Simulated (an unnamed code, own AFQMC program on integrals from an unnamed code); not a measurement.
# SiGeH2 (triplet): AFQMC on the coupled-cluster ladder at scale of all distances = 2.381, cc-pVDZ

Aim: compute SiGeH2 (triplet) with auxiliary-field quantum Monte Carlo on the same integrals as coupled cluster, and set the energies side by side.

Computed with the unnamed code, Gaussian basis, and an in-house AFQMC program on its integrals; all values are calculated. Level: cc-pVDZ, frozen cores.

Plan: PBE (unrestricted); r2SCAN (unrestricted); PBE0 (unrestricted); B3LYP (unrestricted); wB97M-V (unrestricted); B2PLYP (unrestricted); CCSD(T) on UHF; CCSDT(Q) on UHF; Phaseless AFQMC, CISD trial on UHF; Phaseless AFQMC, single-determinant trial on UHF.

1 further run of the same task is left out (it didn't finish). Runs told in other sessions of the task aren't counted.

### Step 1. What is computed

The geometry derives from a PBE0/def2-TZVP stationary point (not a proven minimum). All distances are scaled together. No spin-orbit coupling is included. The filled d shell of Ge may be among the frozen orbitals whatever the setting's name suggests.

4 atoms, charge 0, spin multiplicity 3.

Atoms are counted from 1 here; the program's logs count them from 0.

No contacts short enough for the rule that draws bonds.

### Step 2. PBE (unrestricted)

in.yaml reads:

```yaml
crystal:
  periodic: [false, false, false]
  atoms:
    - {symbol: Si, position_ang: [0.000000, -0.332038, 3.979617]}
    - {symbol: Ge, position_ang: [0.000000, 0.134774, -1.575825]}
    - {symbol: H, position_ang: [0.000000, 3.018913, 5.305551]}
    - {symbol: H, position_ang: [0.000000, -3.479791, -2.628420]}
basis:
  gaussian: {orbitals: cc-pVDZ}
magnetization: {spin_polarized: true, initial_magnetization: 2}
hamiltonian: {xc: {name: PBE}}
output: {orbitals: {seedname: orbitals}}
```

On the command line:

```
$ dft run in.yaml --threads 1 --pin off --events-out ev --progress --plain --max-ram 1382MiB
```

The log of the run, cut to the lines that bear on the results:

```text
Functional definition: PBE
  name "PBE"
  cite "Perdew, Burke & Ernzerhof, Phys. Rev. Lett. 77, 3865 (1996) doi:10.1103/PhysRevLett.77.3865"
  parent pbe
[...]
604 factors; integrals over basis functions are off by at most 2.7e-4 eV
[...]
mean field -64403.82839412 eV, -2366.7970390011 hartree, gradient 2.1e-6 eV, S^2 3.857197; 22 other end points of the search recorded, 0 dependent functions left out
reference -64403.82845127 eV, -2366.7970411012 hartree; 25, 23 occupied and 30, 32 virtual orbitals, 604 factors
Total energy: -64403.82845127 eV, -2366.7970411012 hartree
```

Run time: 23 s. Hardware: 1 thread of AMD EPYC 9R45 (Zen 5), shared host.

From the report: ⟨S²⟩ of the determinant 3.857 (pure triplet: 2.00). The determinant of PBE (⟨S²⟩ 3.86) is far from a pure spin state, so its energy mixes those of several spin states; that is harmless only where they are near-degenerate.

### Step 3. r2SCAN (unrestricted)

Edit in.yaml of step 2 so:

```diff
@@ -10,3 +10,2 @@
 magnetization: {spin_polarized: true, initial_magnetization: 2}
-hamiltonian: {xc: {name: PBE}}
-output: {orbitals: {seedname: orbitals}}
+hamiltonian: {xc: {name: r2SCAN}}
```

Launched as before.

The log of the run, cut to the lines that bear on the results:

```text
Functional definition: r2SCAN
  name "r2SCAN"
  cite "Furness, Kaplan, Ning, Perdew & Sun, J. Phys. Chem. Lett. 11, 8208 (2020) doi:10.1021/acs.jpclett.0c02405"
  cite "Furness, Kaplan, Ning, Perdew & Sun, J. Phys. Chem. Lett. 11, 9248 (2020) doi:10.1021/acs.jpclett.0c03077"
  parent r2scan
[...]
604 factors; integrals over basis functions are off by at most 2.7e-4 eV
[...]
mean field -64415.36913960 eV, -2367.2211535748 hartree, gradient 8.8e-6 eV, S^2 3.820142; 16 other end points of the search recorded, 0 dependent functions left out
reference -64415.36915718 eV, -2367.2211542210 hartree; 25, 23 occupied and 30, 32 virtual orbitals, 604 factors
Total energy: -64415.36915718 eV, -2367.2211542210 hartree
```

Run time: 37 s. Hardware: 1 thread of AMD EPYC 9R45 (Zen 5), shared host.

From the report: ⟨S²⟩ of the determinant 3.820 (pure triplet: 2.00). The determinant of r2SCAN (⟨S²⟩ 3.82) is far from a pure spin state, so its energy mixes those of several spin states; that is harmless only where they are near-degenerate.

### Step 4. PBE0 (unrestricted)

Edit in.yaml of step 3 so:

```diff
@@ -10,2 +10,3 @@
 magnetization: {spin_polarized: true, initial_magnetization: 2}
-hamiltonian: {xc: {name: r2SCAN}}
+hamiltonian: {xc: {name: PBE0}}
+output: {orbitals: {seedname: orbitals}}
```

Launched as before.

The log of the run, cut to the lines that bear on the results:

```text
Functional definition: PBE0
  name "PBE0"
  cite "Adamo & Barone, J. Chem. Phys. 110, 6158 (1999) doi:10.1063/1.478522"
  cite "Perdew, Burke & Ernzerhof, Phys. Rev. Lett. 77, 3865 (1996) doi:10.1103/PhysRevLett.77.3865"
  parent pbe
[...]
604 factors; integrals over basis functions are off by at most 2.7e-4 eV
[...]
mean field -64406.08769286 eV, -2366.8800666983 hartree, gradient 1.8e-6 eV, S^2 3.923030; 16 other end points of the search recorded, 0 dependent functions left out
reference -64406.08773478 eV, -2366.8800682389 hartree; 25, 23 occupied and 30, 32 virtual orbitals, 604 factors
Total energy: -64406.08773478 eV, -2366.8800682389 hartree
```

It took 25 s on 1 thread of AMD EPYC 9R45 (Zen 5), shared host.

From the report: ⟨S²⟩ of the determinant 3.923 (pure triplet: 2.00). The determinant of PBE0 (⟨S²⟩ 3.92) is far from a pure spin state, so its energy mixes those of several spin states; that is harmless only where they are near-degenerate.

### Step 5. B3LYP (unrestricted)

Edit in.yaml of step 4 so:

```diff
@@ -10,3 +10,2 @@
 magnetization: {spin_polarized: true, initial_magnetization: 2}
-hamiltonian: {xc: {name: PBE0}}
-output: {orbitals: {seedname: orbitals}}
+hamiltonian: {xc: {name: B3LYP}}
```

Launched as before.

The log of the run, cut to the lines that bear on the results:

```text
Functional definition: B3LYP
  name "B3LYP"
  cite "Stephens, Devlin, Chabalowski & Frisch, J. Phys. Chem. 98, 11623 (1994) doi:10.1021/j100096a001"
  cite "Becke, Phys. Rev. A 38, 3098 (1988) doi:10.1103/PhysRevA.38.3098"
  cite "Lee, Yang & Parr, Phys. Rev. B 37, 785 (1988) doi:10.1103/PhysRevB.37.785"
  cite "Vosko, Wilk & Nusair, Can. J. Phys. 58, 1200 (1980) doi:10.1139/p80-159"
[...]
604 factors; integrals over basis functions are off by at most 2.7e-4 eV
[...]
mean field -64418.51302139 eV, -2367.3366890998 hartree, gradient 2.8e-6 eV, S^2 3.811266; 18 other end points of the search recorded, 0 dependent functions left out
reference -64418.51336507 eV, -2367.3367017299 hartree; 25, 23 occupied and 30, 32 virtual orbitals, 604 factors
Total energy: -64418.51336507 eV, -2367.3367017299 hartree
```

It took 23 s on 1 thread of AMD EPYC 9R45 (Zen 5), shared host.

From the report: ⟨S²⟩ of the determinant 3.811 (pure triplet: 2.00). The determinant of B3LYP (⟨S²⟩ 3.81) is far from a pure spin state, so its energy mixes those of several spin states; that is harmless only where they are near-degenerate.

### Step 6. wB97M-V (unrestricted)

Edit in.yaml of step 5 so:

```diff
@@ -10,2 +10,3 @@
 magnetization: {spin_polarized: true, initial_magnetization: 2}
-hamiltonian: {xc: {name: B3LYP}}
+hamiltonian: {xc: {name: wB97M-V}}
+output: {orbitals: {seedname: orbitals}}
```

The command is unchanged.

The log of the run, cut to the lines that bear on the results:

```text
Functional definition: wB97M-V
  name "wB97M-V"
  cite "Mardirossian & Head-Gordon, J. Chem. Phys. 144, 214110 (2016) doi:10.1063/1.4952647"
  cite "Becke, J. Chem. Phys. 107, 8554 (1997) doi:10.1063/1.475007"
  cite "Vydrov & Van Voorhis, J. Chem. Phys. 133, 244103 (2010) doi:10.1063/1.3521275"
  # Of w^i u^j: cxij and so on, Table III.
[...]
  gx(w, u) = 1 - cx + cx01*u + cx10*w
  gss(w, u) = css00 + css04*u^4 + css10*w + css20*w^2 + css43*w^4*u^3
  gos(w, u) = cos00 + cos10*w + (cos20 + cos21*u)*w^2 + (cos60 + cos61*u)*w^6
[...]
      + integral(e_c_pw_mod_opposite_spin*gos(b97_w_opposite, b97_u_opposite)) + vv10(b, c)
604 factors; integrals over basis functions are off by at most 2.7e-4 eV
185 factors; integrals over basis functions are off by at most 8.5e-5 eV
[...]
mean field -64412.54669446 eV, -2367.1174306291 hartree, gradient 2.3e-6 eV, S^2 3.912984; 17 other end points of the search recorded, 0 dependent functions left out
reference -64412.54674289 eV, -2367.1174324090 hartree; 25, 23 occupied and 30, 32 virtual orbitals, 604 factors
Total energy: -64412.54674289 eV, -2367.1174324090 hartree
```

It took 2.2 min on 1 thread of AMD EPYC 9R45 (Zen 5), shared host; peak memory 0.31 GiB.

From the report: ⟨S²⟩ of the determinant 3.913 (pure triplet: 2.00). The determinant of wB97M-V (⟨S²⟩ 3.91) is far from a pure spin state, so its energy mixes those of several spin states; that is harmless only where they are near-degenerate.

### Step 7. B2PLYP (unrestricted)

Edit in.yaml of step 6 so:

```diff
@@ -10,3 +10,3 @@
 magnetization: {spin_polarized: true, initial_magnetization: 2}
-hamiltonian: {xc: {name: wB97M-V}}
-output: {orbitals: {seedname: orbitals}}
+hamiltonian: {xc: {name: B2PLYP}}
+correlation: {electrons: outside_noble_gas}
```

The command is unchanged.

The log of the run, cut to the lines that bear on the results:

```text
Functional definition: B2PLYP
  name "B2PLYP"
  cite "Grimme, J. Chem. Phys. 124, 034108 (2006) doi:10.1063/1.2148954"
  cite "Becke, Phys. Rev. A 38, 3098 (1988) doi:10.1103/PhysRevA.38.3098"
  cite "Lee, Yang & Parr, Phys. Rev. B 37, 785 (1988) doi:10.1103/PhysRevB.37.785"
[...]
604 factors; integrals over basis functions are off by at most 2.7e-4 eV
[...]
mean field -64401.07653826 eV, -2366.6959101636 hartree, gradient 1.7e-9 eV, S^2 3.929660; 19 other end points of the search recorded, 0 dependent functions left out
19 core orbitals not correlated: weight in the atoms' cores, before any rotation towards them, 1.000 or more for the frozen orbitals, at most 0.000 for the correlated occupied ones
reference -64401.07675751 eV, -2366.6959182209 hartree; 6, 4 occupied and 30, 32 virtual orbitals, 604 factors
second order -3.02465534 eV of doubles, -0.00000000 eV of singles
Total energy: -64401.89341445 eV, -2366.7259298100 hartree
```

Wall time 43 s (1 thread of AMD EPYC 9R45 (Zen 5), shared host).

From the report: ⟨S²⟩ of the determinant 3.930 (pure triplet: 2.00). The determinant of B2PLYP (⟨S²⟩ 3.93) is far from a pure spin state, so its energy mixes those of several spin states; that is harmless only where they are near-degenerate.

### Step 8. CCSD(T) on UHF

Edit in.yaml of step 7 so:

```diff
@@ -10,3 +10,2 @@
 magnetization: {spin_polarized: true, initial_magnetization: 2}
-hamiltonian: {xc: {name: B2PLYP}}
-correlation: {electrons: outside_noble_gas}
+correlation: {method: ccsd_t, electrons: outside_noble_gas, hamiltonian_folder: ham}
```

Same command.

The log of the run, cut to the lines that bear on the results:

```text
Functional definition: HF
  name "HF"
  cite "Fock, Z. Phys. 61, 126 (1930) doi:10.1007/BF01340294"
  parent pbe
[...]
604 factors; integrals over basis functions are off by at most 2.7e-4 eV
[...]
mean field -64358.78763230 eV, -2365.1418215341 hartree, gradient 2.1e-6 eV, S^2 3.982909; 73 other end points of the search recorded, 0 dependent functions left out
determinant -64358.78763230 eV, -2365.1418215341 hartree, with singles and doubles -64362.08776812 eV, -2365.2630992885 hartree
determinant -64358.78733650 eV, -2365.1418106635 hartree, with singles and doubles -64362.08779331 eV, -2365.2631002141 hartree
determinant -64358.77620000 eV, -2365.1414014048 hartree, with singles and doubles -64362.07400780 eV, -2365.2625936058 hartree
determinant -64358.77580710 eV, -2365.1413869659 hartree, with singles and doubles -64362.06804025 eV, -2365.2623743025 hartree
[...]
determinant -64358.28346138 eV, -2365.1232935945 hartree, with singles and doubles -64361.62108249 eV, -2365.2459489078 hartree
determinant -64355.97063672 eV, -2365.0382988558 hartree, with singles and doubles -64361.23373012 eV, -2365.2317139709 hartree
determinant -64355.90787384 eV, -2365.0359923624 hartree, with singles and doubles -64361.19842372 eV, -2365.2304164845 hartree
19 core orbitals not correlated: weight in the atoms' cores, before any rotation towards them, 1.000 or more for the frozen orbitals, at most 0.000 for the correlated occupied ones
reference -64358.78763230 eV, -2365.1418215341 hartree; 6, 4 occupied and 30, 32 virtual orbitals, 604 factors
second order -2.33562310 eV of doubles, -0.00000000 eV of singles
cycle   1  -3.30465518 eV  change   -4.4e-7 eV  update   8.2e-6
perturbative correction -0.05088432 eV, -0.0018699641 hartree
WARN: the results are in doubt because among natural orbitals the method converges to other amplitudes
Total energy: -64362.14317180 eV, -2365.2651353360 hartree
In doubt: among natural orbitals the method converges to other amplitudes
```

Wall time 1.8 min (1 thread of AMD EPYC 9R45 (Zen 5), shared host).

From the report: ⟨S²⟩ of the determinant 3.983 (pure triplet: 2.00); correlation -3.3555 eV; T1 0.012; largest double amplitude 0.10. The determinant of CCSD(T) (⟨S²⟩ 3.98) is far from a pure spin state, so its energy mixes those of several spin states; high orders of coupled cluster remove much of that, low ones don't. Mind the lines of doubt at the end of the log.

This run also writes the integrals to the folder ham.

(Part 1 of 2 ends here.)
